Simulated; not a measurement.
# VGe3: a trial structure relaxed, part 2 of 4

Aim: relax VGe3 from this start, Cu3Au (L1_2) type (Pm-3m, No. 221), and see where it ends.

DFT PBE, scalar-relativistic, plane waves, PAW. The steps go on from the part before.

## 4. Relaxing cell and atoms (candidate A)

Contents of input.yaml:

```yaml
crystal:
  lattice:
    - [4.0640941127, 0.0, 0.0]
    - [0.0, 4.0640941127, 0.0]
    - [0.0, 0.0, 4.0640941127]
  atoms:
    - { symbol: V, position: [0.0, 0.0, 0.0], spin: 2.36 }
    - { symbol: Ge, position: [0.0, 0.5, 0.5] }
    - { symbol: Ge, position: [0.5, 0.0, 0.5] }
    - { symbol: Ge, position: [0.5, 0.5, 0.0] }
basis:
  ecutwfc: 420
kpoints:
  mp_grid: { grid: [12, 12, 12] }
hamiltonian:
  xc: pbe
scf:
  occupations: { method: gaussian, width: 0.1 }
output:
  forces: true
  stress: true
  eigenvalues: true
  populations: true
magnetization:
  spin_polarized: true
relax:
  adjacent_minimum: "off"
  f_tol: 0.01
  max_steps: 80
  cell: { stress_tol: 0.05 }
```

Started as:

```sh
$ dft run input.yaml --threads 1 --pin off --max-ram 2560MiB --backend cpu --events-out ev --progress --plain --runs-dir out
```

What it wrote:

```text
Warning: RAYON_NUM_THREADS=1 ignored (pool sized by the plan → 1); use --threads N
Engine: dft, x86_64-unknown-linux-gnu
Pseudopotentials: kind: paw
Pseudopotential: V, paw, valence charge 13, recommended cutoff 420 eV (normal), V.paw
Pseudopotential: Ge, paw, valence charge 14, recommended cutoff 420 eV (normal), Ge.paw
Functional definition: PBE
  parameter kappa = 0.804
  parameter beta = 0.06672455060314922
  exchange = pbe_x(kappa = kappa, mu = beta*pi^2/3)
  correlation = pbe_c(beta = beta)
Crystal: 4 atoms, lattice volume = 67.126 Å³
Basis set: ecut = 420 eV, 1357 PW (Γ), exchange–correlation on 60×60×60 points (8 copies of the dense FFT grid, shifted against one another)
Bands: 35, of which v1, the nominal top of the filled ones, is band 28 counted from 1 (27 counted from 0)
Symmetry: 48 space group operations
Space group: Pm-3m (ITA 221), of the structure as read, at distance tolerance 4.1e-5 Å
Magnetic group: BNS 221.92 (UNI 1594), of the structure as read, at distance tolerance 4.1e-5 Å
k-points: 84 of 1728
Non-local potential: V, projectors of the file, l = 0: 3, l = 1: 2, l = 2: 3, l = 3: 1
Non-local potential: Ge, projectors of the file, l = 0: 2, l = 1: 2, l = 2: 3, l = 3: 1
PAW form: soft (Blöchl's): semilocal exchange-correlation on the pseudo side does not see the compensation charge
PAW one-centre angular grid: V, 590 points (default); XC on 64 Gauss nodes
PAW one-centre angular grid: Ge, 590 points (default); XC on 64 Gauss nodes
Initial density: superposition of atomic densities (chi_scale 0.1, normalization cell)
Starting moments: Σ|m| = 2.36 μB on 1 of 4 sites
Initial wavefunctions: pseudopotential atomic-orbital guess
Functional: x = pbe(κ = 0.804, μ = 0.2195149727645171), c = pbe(β = 0.06672455060314922)
iter 1 solved again at ethr=5.23e-4 eV; its pass at ethr=3.10e-3 eV (dr2=2.88e-1 eV) is discarded
SCF iter   1: F=—  HF=-15795.824220 eV  |F-HF|=—  |Δ(HF+E_count)|=         —  Δρ=1.61e-2 (↑1.61e-2 ↓1.05e-2)  dr2=2.87e-1  dr2_m=4.29e-2  M=2.259 μB ∫|m|=2.351 μB  β_m=0.30  ethr=5.23e-4  ⟨swp⟩=1.0  Hψ=26791  notcnv=0
Mixer restart at iter 1: flushing history
preconditioner: auto → Kerker (q_TF=auto, 2.639 Å⁻¹)  [metal: Δε(μ)=0.003 eV  Ē_g=19.751 eV  σ=0.100 eV  W_gap=0.02  n_scr=18 (ndim 8)  ℏωp=31.1 eV  f_vac=0.000  D(μ)=3.09/eV (n_scr^D=26)]
spin=Collinear: Kerker preconditioning applied to the charge; magnetization (m = ρ↑ − ρ↓) channel mixes plain (no charge-response kernel on spin).
SCF iter   2: F=—  HF=-15795.899149 eV  |F-HF|=—  |Δ(HF+E_count)|=         —  Δρ=1.13e-2 (↑1.13e-2 ↓9.48e-3)  dr2=2.20e-1  dr2_m=2.25e-2  M=2.254 μB ∫|m|=2.354 μB  β_m=0.30  ethr=5.22e-4  ⟨swp⟩=2.0  Hψ=6707  notcnv=0
Mixer restart at iter 2: flushing history
SCF iter   3: F=—  HF=-15796.006209 eV  |F-HF|=—  |Δ(HF+E_count)|=   1.07e-1  Δρ=1.00e-2 (↑1.00e-2 ↓7.16e-3)  dr2=2.40e-1  dr2_m=9.63e-3  M=2.344 μB ∫|m|=2.458 μB  β_m=0.65  ethr=4.01e-4  ⟨swp⟩=1.8  Hψ=6365  notcnv=0
SCF iter   4: F=—  HF=-15796.202725 eV  |F-HF|=—  |Δ(HF+E_count)|=   1.97e-1  Δρ=8.93e-3 (↑8.93e-3 ↓3.95e-3)  dr2=1.97e-1  dr2_m=8.40e-3  M=2.430 μB ∫|m|=2.569 μB  β_m=0.82  ethr=4.01e-4  ⟨swp⟩=2.0  Hψ=7735  notcnv=0
SCF iter   5: F=—  HF=-15796.212713 eV  |F-HF|=—  |Δ(HF+E_count)|=   9.99e-3  Δρ=2.07e-3 (↑2.07e-3 ↓1.12e-3)  dr2=5.06e-3  dr2_m=5.43e-4  M=2.427 μB ∫|m|=2.583 μB  β_m=0.91  ethr=3.58e-4  ⟨swp⟩=2.1  Hψ=8677  notcnv=0  defer=148
SCF iter   6: F=—  HF=-15796.223309 eV  |F-HF|=—  |Δ(HF+E_count)|=   1.06e-2  Δρ=4.84e-3 (↑4.84e-3 ↓6.41e-4)  dr2=1.99e-2  dr2_m=3.75e-3  M=2.378 μB ∫|m|=2.527 μB  β_m=0.91  ethr=9.19e-6  ⟨swp⟩=2.0  Hψ=10561  notcnv=0  defer=152
SCF iter   7: F=—  HF=-15796.225697 eV  |F-HF|=—  |Δ(HF+E_count)|=   2.39e-3  Δρ=1.30e-3 (↑1.30e-3 ↓3.90e-4)  dr2=1.26e-3  dr2_m=3.17e-4  M=2.391 μB ∫|m|=2.541 μB  β_m=0.79  ethr=9.19e-6  ⟨swp⟩=2.0  Hψ=11238  notcnv=0  defer=259
SCF iter   8: F=—  HF=-15796.225500 eV  |F-HF|=—  |Δ(HF+E_count)|=   1.97e-4  Δρ=2.08e-4 (↑2.08e-4 ↓1.27e-4)  dr2=4.02e-5  dr2_m=1.18e-5  M=2.396 μB ∫|m|=2.545 μB  β_m=0.90  ethr=2.29e-6  ⟨swp⟩=2.0  Hψ=9754  notcnv=0  defer=264
SCF iter   9: F=—  HF=-15796.225514 eV  |F-HF|=—  |Δ(HF+E_count)|=   1.33e-5  Δρ=1.12e-4 (↑1.12e-4 ↓4.28e-5)  dr2=1.07e-5  dr2_m=2.75e-6  M=2.394 μB ∫|m|=2.543 μB  β_m=0.95  ethr=7.30e-8  ⟨swp⟩=2.5  Hψ=10515  notcnv=0  defer=264
SCF iter  10: F=—  HF=-15796.225514 eV  |F-HF|=—  |Δ(HF+E_count)|=   3.39e-7  Δρ=1.52e-5 (↑1.52e-5 ↓8.93e-6)  dr2=1.86e-7  dr2_m=5.89e-8  M=2.395 μB ∫|m|=2.543 μB  β_m=0.97  ethr=1.95e-8  ⟨swp⟩=2.0  Hψ=10371  notcnv=0  defer=267
SCF iter  11: F=—  HF=-15796.225514 eV  |F-HF|=—  |Δ(HF+E_count)|=   7.25e-8  Δρ=1.20e-5 (↑1.20e-5 ↓2.22e-6)  dr2=1.31e-7  dr2_m=2.46e-8  M=2.395 μB ∫|m|=2.543 μB  β_m=0.99  ethr=3.38e-10  ⟨swp⟩=3.0  Hψ=10572  notcnv=0  defer=266
SCF iter  12: F=—  HF=-15796.225514 eV  |F-HF|=—  |Δ(HF+E_count)|=   9.21e-9  Δρ=4.97e-7 (↑4.97e-7 ↓4.97e-7)  dr2=1.06e-10  dr2_m=1.16e-10  M=2.395 μB ∫|m|=2.543 μB  β_m=0.99  ethr=2.39e-10  ⟨swp⟩=2.0  Hψ=6794  notcnv=0  defer=266
SCF iter  13: F=-15796.225514 eV  HF=-15796.225514 eV  |F-HF|=1.42e-9  |Δ(HF+E_count)|=  4.33e-10  Δρ=1.01e-6 (↑1.01e-6 ↓2.43e-7)  dr2=1.56e-9  dr2_m=1.04e-10  M=2.395 μB ∫|m|=2.543 μB  ethr=1.00e-12  ⟨swp⟩=4.5  Hψ=20268  notcnv=0
SCF 1 converged in 13 iterations: F = -15796.225514 eV  dr2 = 1.56e-9
relax step   1: F+E_penalty+E_count = -15796.22551393 eV  Δ(F+E_penalty+E_count) = +0.000e0 eV  max|allowed force component| = 2.353e-29 eV/Å  Δτ_max = 0.0000 Å  P = +1.200 GPa  Ω = 67.126 Å³  (13 SCF iters, dr2 threshold 1.00e-7 eV, accepted)
[... 18 lines left out ...]
relax step   2: F+E_penalty+E_count = -15796.22811431 eV  Δ(F+E_penalty+E_count) = -2.600e-3 eV  max|allowed force component| = 1.302e-29 eV/Å  Δτ_max = 0.0000 Å  P = -0.492 GPa  Ω = 68.554 Å³  energy of the carried Pulay correction = -3.918e-4 eV  (9 SCF iters, dr2 threshold 4.00e-7 eV, accepted)
[... 14 lines left out ...]
relax step   3: F+E_penalty+E_count = -15796.22889997 eV  Δ(F+E_penalty+E_count) = -7.857e-4 eV  max|allowed force component| = 2.800e-29 eV/Å  Δτ_max = 0.0000 Å  P = -0.015 GPa  Ω = 68.132 Å³  energy of the carried Pulay correction = -2.769e-4 eV  (9 SCF iters, dr2 threshold 4.00e-7 eV, accepted)
[... 15 lines left out ...]
relax step   4: F+E_penalty+E_count = -15796.22917459 eV  Δ(F+E_penalty+E_count) = -2.746e-4 eV  max|allowed force component| = 4.214e-29 eV/Å  Δτ_max = 0.0000 Å  P = -0.014 GPa  Ω = 68.132 Å³  stress off target by 1.36e-2 GPa  SCF on the basis re-selected at this cell (its energy is not comparable with the rows above)  (10 SCF iters)
basis re-selected at this cell: Δ(F+E_penalty+E_count) = -2.746e-4 eV, ΔP = +0.001 GPa vs the last step (what re-selecting the basis moved, of the pressure what is left beyond the Pulay correction that the steps carried, after the strain that the cell walked since its last selection, with what the two solves' SCF thresholds leave and, on support functions, any second-order correction that the steps lacked; it is no measure of the basis error at this ecutwfc). This SCF's stress stands 1.36e-2 GPa from its target on what of the cell is left free (relax.cell.stress_tol is 5.00e-2 GPa) and its largest allowed force component is 4.21e-29 eV/Å (relax.f_tol is 1.00e-2 eV/Å): within both
SCF converged after 10 iterations
Magnetization: 2.4310 μB (28.7155 up, 26.2845 down)
Absolute magnetization: 2.5828 μB (∫|ρ↑−ρ↓|, with the PAW one-centre terms)
Spin contamination: 0.1061 ħ² per cell (⟨S²⟩ above its minimum at these occupations)
Per-site moments (μB) at R_I (Å): [(2.193640038931139, 1.1913143139445665), (-0.006612799986694398, 1.1913143139445665), (-0.006612799986694296, 1.1913143139445665), (-0.006612799986694323, 1.1913143139445665)]
Free energy (F): -15796.229175 eV
Harris-Foulkes:  -15796.229175 eV  (|F-HF|=1.46e-11)
Internal energy: -15796.215795 eV  (E = F + TS)
E sigma→0 (E₀):  -15796.222485 eV
Entropy (-TS):   -0.013380 eV (-3.345 meV/atom)
Fermi energy:    13.011493 eV
--- Per-component energies (eV) ---
  E_band       = -462.781325
  E_kinetic    = 668.384754
  E_local      = -7212.602853  (includes V_loc(G=0)·N_el)
  E_nonlocal   = 1208.957573
  E_hartree    = 3180.047591
  E_xc         = -356.992865
  E_vxc        = -358.748374  (∫ρ·V_xc dr)
  E_paw        = -7168.850916  (= ΣΔE_a)
  E_vpaw       = -1128.868629  (= ΣTr[D̂ρ^β])
  E_aug_tail   = 0.000942  (compensation charges beyond the density's cutoff)
  E_ewald      = -6115.160019
  E_smearing   = -0.013380  (= −TS)
  E_closure    = -0.000000  (closes the sum)
  Σ components = -15796.229175   (vs F -15796.229175, Δ=0.00e0)
--- Forces (eV/Å), atoms counted from 1 ---
  atom   1  V      0.00000000    -0.00000000    -0.00000000
  atom   2  Ge     0.00000000     0.00000000     0.00000000
  atom   3  Ge     0.00000000     0.00000000    -0.00000000
  atom   4  Ge    -0.00000000     0.00000000    -0.00000000
  max |Σ_I F_I| component: 6.52e-29 eV/Å
--- Stress (GPa, compression-positive) ---
       -0.013598      -0.000000       0.000000
       -0.000000      -0.013598      -0.000000
        0.000000      -0.000000      -0.013598
  P = ⅓ Tr σ = -0.0136 GPa (-0.136 kbar)
--- Band table (eV; the first three rows and the last of 168) ---
  k-point 0 ↑: bands = ["-51.9586", "-25.8438", "-25.8438", "-25.8438", "-11.8994", "-11.8891", "-11.8891", "-11.8891", "-11.7829", "-11.7829", "-11.7639", "-11.7639", "-11.7401", "-11.7401", "-11.7401", "-11.6945", "-11.6945", "-11.6945", "-11.6630", "-0.2262", "7.0959", "7.0959", "9.0753", "9.0753", "9.0753", "12.3807", "12.3807", "12.3807", "13.0359", "13.0359", "13.8180", "15.8206", "15.8206", "15.8206", "18.5187"]
[... 3 lines left out ...]
--- Relaxed structure (3 steps of the walk, 3 accepted, 1 SCFs on fresh bases) ---
  F+E_penalty+E_count = -15796.22917459 eV   max|allowed force component| = 4.214e-29 eV/Å   (the final SCF, on the basis selected at the relaxed cell)
  cell:  # Å, volume = 68.1322 Å³
    - [4.084297842011165, 5.777789833161707e-34, 0.0]
    - [4.49383653690355e-34, 4.084297842011165, 0.0]
    - [6.419766481290786e-35, 0.0, 4.084297842011165]
  atoms:
    - { symbol: V, position: [-2.1596508951387074e-37, 5.3991272365200985e-37, 7.713038909295183e-38] }
    - { symbol: Ge, position: [8.330082022027123e-37, 0.49999999999999994, 0.49999999999999994] }
    - { symbol: Ge, position: [0.49999999999999994, -1.1261036807668832e-36, 0.49999999999999994] }
    - { symbol: Ge, position: [0.49999999999999994, 0.49999999999999994, -2.3139116727346797e-37] }
--- Löwdin populations: 4 sites ---
  site symbol       q [e]    m [muB]
     0      V     12.3381     2.4877
     1     Ge     14.1619    -0.0294
     2     Ge     14.1619    -0.0294
     3     Ge     14.1619    -0.0294
  spilling = 0.003203 (of n_electrons = 55.000000)
```

It took 1.9 min on 1 thread of Intel Xeon 6975P-C (Granite Rapids), shared host; peak memory 0.61 GiB.

Relaxation path:

| step | E - E(step 1) (eV/cell) | largest force component (eV/Å) | pressure (GPa) | volume (Å³) |
| --- | --- | --- | --- | --- |
| 1 | 0.0000 | 0.0000 | 1.20 | 67.13 |
| 2 | -0.0026 | 0.0000 | -0.49 | 68.55 |
| 3 | -0.0034 | 0.0000 | -0.01 | 68.13 |
| 4 | -0.0037 | 0.0000 | -0.01 | 68.13 |

Step 1 is the start. Step 4 repeats the geometry before it on a plane-wave basis chosen anew for that cell, so its energy need not be comparable with the rows above.

|  | before | after | change |
| --- | --- | --- | --- |
| a (Å) | 4.064 | 4.084 | +0.5 % |
| b (Å) | 4.064 | 4.084 | +0.5 % |
| c (Å) | 4.064 | 4.084 | +0.5 % |
| volume (Å³/atom) | 16.78 | 17.03 | +1.5 % |
| shortest distance (Å) | 2.874 | 2.888 | +0.5 % |
| space group (0.01 Å) | Pm-3m | Pm-3m | same |

Forces and stress were held to the start's 48 operations: a distortion of lower symmetry was not tested.

By site:

```
atom  moment in the atom's sphere (μB)  Löwdin electrons
  V1                              2.19             12.34
 Ge2                             -0.01             14.16
 Ge3                             -0.01             14.16
 Ge4                             -0.01             14.16
```

The Löwdin counts miss 0.18 of the 55 electrons, which the atomic orbitals do not span, so they are no charges.

(Part 2 of 4 ends here.)
